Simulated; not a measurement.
# GeO2 (triplet): trial inputs and their diagnosis at a displaced geometry (v2)

3 inputs are run for GeO2 (triplet) as typed; the log has to tell whether the result can be used and what must change.

Method: the settings change from run to run; program: unnamed code, Gaussian basis.

37 further runs of the same task are left out: 15 for a known fault of the program, 6 that didn't finish, 16 set aside as unsound or not needed.

## (1) The geometry

The geometry is a PBE0/def2-TZVP stationary point (not a proven minimum) with its atoms shifted at random (size 0.100 Å). No spin-orbit coupling is included. The filled d shell of Ge may be among the frozen orbitals whatever the setting's name suggests; the logs give the count.

3 atoms, charge 0, spin multiplicity 3.

Atoms are counted from 1 here; the program's logs count them from 0.

Bond lengths: Ge1–O2 1.861 Å, O2–O3 1.357 Å. Angles: Ge1–O2–O3 110.5°.

## (2) Try 1

in.yaml reads:

```yaml
crystal:
  periodic: [false, false, false]
  atoms:
    - {symbol: Ge, position_ang: [0.038704, -0.043289, 0.668042]}
    - {symbol: O, position_ang: [-0.126171, 0.605741, -1.068000]}
    - {symbol: O, position_ang: [-0.049550, -0.409200, -1.965024]}
basis:
  gaussian: {orbitals: cc-pVDZ, point_charges: [{charge: 1.00, position_ang: [3.805, -0.052, -0.032]}]}
correlation: {method: sc_nevpt2, electrons: valence, active_space: {window: {electrons: 4, orbitals: 4}}}
accuracy: high
magnetization: {spin_polarized: true, initial_magnetization: 2}
```

Launch:

```
$ dft run in.yaml --threads 1 --pin off --events-out ev --progress --plain --max-ram 2393MiB
```

The program printed:

```text
Error: invalid value for `correlation.active_space`: it starts from restricted Hartree–Fock orbitals; set hamiltonian.xc: hf without magnetization.spin_polarized
```

Wall time 0.03 s (1 thread of Arm Neoverse V1, shared host).

**Diagnosis.** The run was refused. An active space is asked on unrestricted orbitals. Cure: drop spin_polarized: true.

## (3) Try 2

in.yaml reads:

```yaml
crystal:
  periodic: [false, false, false]
  atoms:
    - {symbol: Ge, position_ang: [0.038704, -0.043289, 0.668042]}
    - {symbol: O, position_ang: [-0.126171, 0.605741, -1.068000]}
    - {symbol: O, position_ang: [-0.049550, -0.409200, -1.965024]}
basis:
  gaussian: {orbitals: cc-pVDZ}
magnetization: {spin_polarized: false, initial_magnetization: 2}
correlation: {method: sc_nevpt2, electrons: outside_noble_gas, active_space: {window: {electrons: 5, orbitals: 4}}}
```

Launched as before.

The program printed:

```text
Functional definition: HF
  name "HF"
  cite "Fock, Z. Phys. 61, 126 (1930) doi:10.1007/BF01340294"
  parent pbe
  exchange = exact_x
  correlation = 0
591 factors; integrals over basis functions are off by at most 8.6e-4 eV
mean field evaluation 1: about -60541.2708 eV, gradient 1.7e1 eV
mean field evaluation 2: about -60541.3236 eV, gradient 1.7e1 eV
mean field evaluation 4: about -60542.8998 eV, gradient 3.1e0 eV
mean field evaluation 8: about -60543.1252 eV, gradient 7.7e-1 eV
mean field evaluation 16: about -60530.1793 eV, gradient 3.1e1 eV
mean field evaluation 32: about -60534.6342 eV, gradient 2.9e1 eV
mean field evaluation 64: about -60542.5224 eV, gradient 1.4e-3 eV
mean field evaluation 96: about -60543.0379 eV, gradient 2.2e0 eV
mean field evaluation 128: about -60543.1292 eV, gradient 1.6e-1 eV
mean field evaluation 160: about -60542.8980 eV, gradient 1.3e0 eV
mean field evaluation 192: about -60542.6461 eV, gradient 6.0e-1 eV
mean field evaluation 224: about -60542.8432 eV, gradient 5.3e-3 eV
mean field -60543.13055747 eV, -2224.9190103791 hartree, gradient 6.0e-6 eV, S^2 2.000000; 16 other end points of the search recorded, 0 dependent functions left out
reference -60543.13055747 eV, -2224.9190103791 hartree; 25, 23 occupied and 30, 32 virtual orbitals, 591 factors
Error: 5 electrons in 4 orbitals form no window around the highest filled level of the reference
```

It took 7 s on 1 thread of Arm Neoverse V1, shared host.

Diagnosis: The run stopped with an error. The active window can't be built from these electrons and orbitals. Fix: choose counts that fit the spin, the electrons and the basis.

## (4) Try 3

in.yaml reads:

```yaml
crystal:
  periodic: [false, false, false]
  atoms:
    - {symbol: Ge, position_ang: [0.038704, -0.043289, 0.668042]}
    - {symbol: O, position_ang: [-0.126171, 0.605741, -1.068000]}
    - {symbol: O, position_ang: [-0.049550, -0.409200, -1.965024]}
basis:
  gaussian: {orbitals: cc-pVDZ}
magnetization: {spin_polarized: false, initial_magnetization: 2}
correlation: {active_space: {window: {electrons: 40, orbitals: 30}}}
```

The command is unchanged.

The program printed:

```text
Functional definition: HF
  name "HF"
  cite "Fock, Z. Phys. 61, 126 (1930) doi:10.1007/BF01340294"
  parent pbe
  exchange = exact_x
  correlation = 0
591 factors; integrals over basis functions are off by at most 8.6e-4 eV
mean field evaluation 1: about -60541.2708 eV, gradient 1.7e1 eV
mean field evaluation 2: about -60541.3236 eV, gradient 1.7e1 eV
mean field evaluation 4: about -60542.8998 eV, gradient 3.1e0 eV
mean field evaluation 8: about -60543.1252 eV, gradient 7.7e-1 eV
mean field evaluation 16: about -60530.1793 eV, gradient 3.1e1 eV
mean field evaluation 32: about -60534.6342 eV, gradient 2.9e1 eV
mean field evaluation 64: about -60542.5224 eV, gradient 1.4e-3 eV
mean field evaluation 96: about -60543.0379 eV, gradient 2.2e0 eV
mean field evaluation 128: about -60543.1292 eV, gradient 1.6e-1 eV
mean field evaluation 160: about -60542.8980 eV, gradient 1.3e0 eV
mean field evaluation 192: about -60542.6461 eV, gradient 6.0e-1 eV
mean field evaluation 224: about -60542.8432 eV, gradient 5.3e-3 eV
mean field -60543.13055747 eV, -2224.9190103791 hartree, gradient 6.4e-6 eV, S^2 2.000000; 16 other end points of the search recorded, 0 dependent functions left out
reference -60543.13055747 eV, -2224.9190103791 hartree; 25, 23 occupied and 30, 32 virtual orbitals, 591 factors
Error: with its determinants' occupation strings and the model space of its search, the run needs 389.00 GiB of memory, and 2.33 GiB are given
refused for memory
```

It took 25 s on 1 thread of Arm Neoverse V1, shared host; peak memory 0.78 GiB.

What is wrong: The program refused it for memory. The method needs more than --max-ram allows. 

## (5) Summary

```
try                  level                ended                                                               cause    time
  1    NEVPT2(4,4)/cc-pVDZ              refused                   an active space is asked on unrestricted orbitals  0.03 s
  2    NEVPT2(5,4)/cc-pVDZ  stopped by an error  the active window can't be built from these electrons and orbitals     7 s
  3  CASSCF(40,30)/cc-pVDZ        out of memory                         the method needs more than --max-ram allows    25 s
```

1 refused, 1 stopped by an error, 1 out of memory.
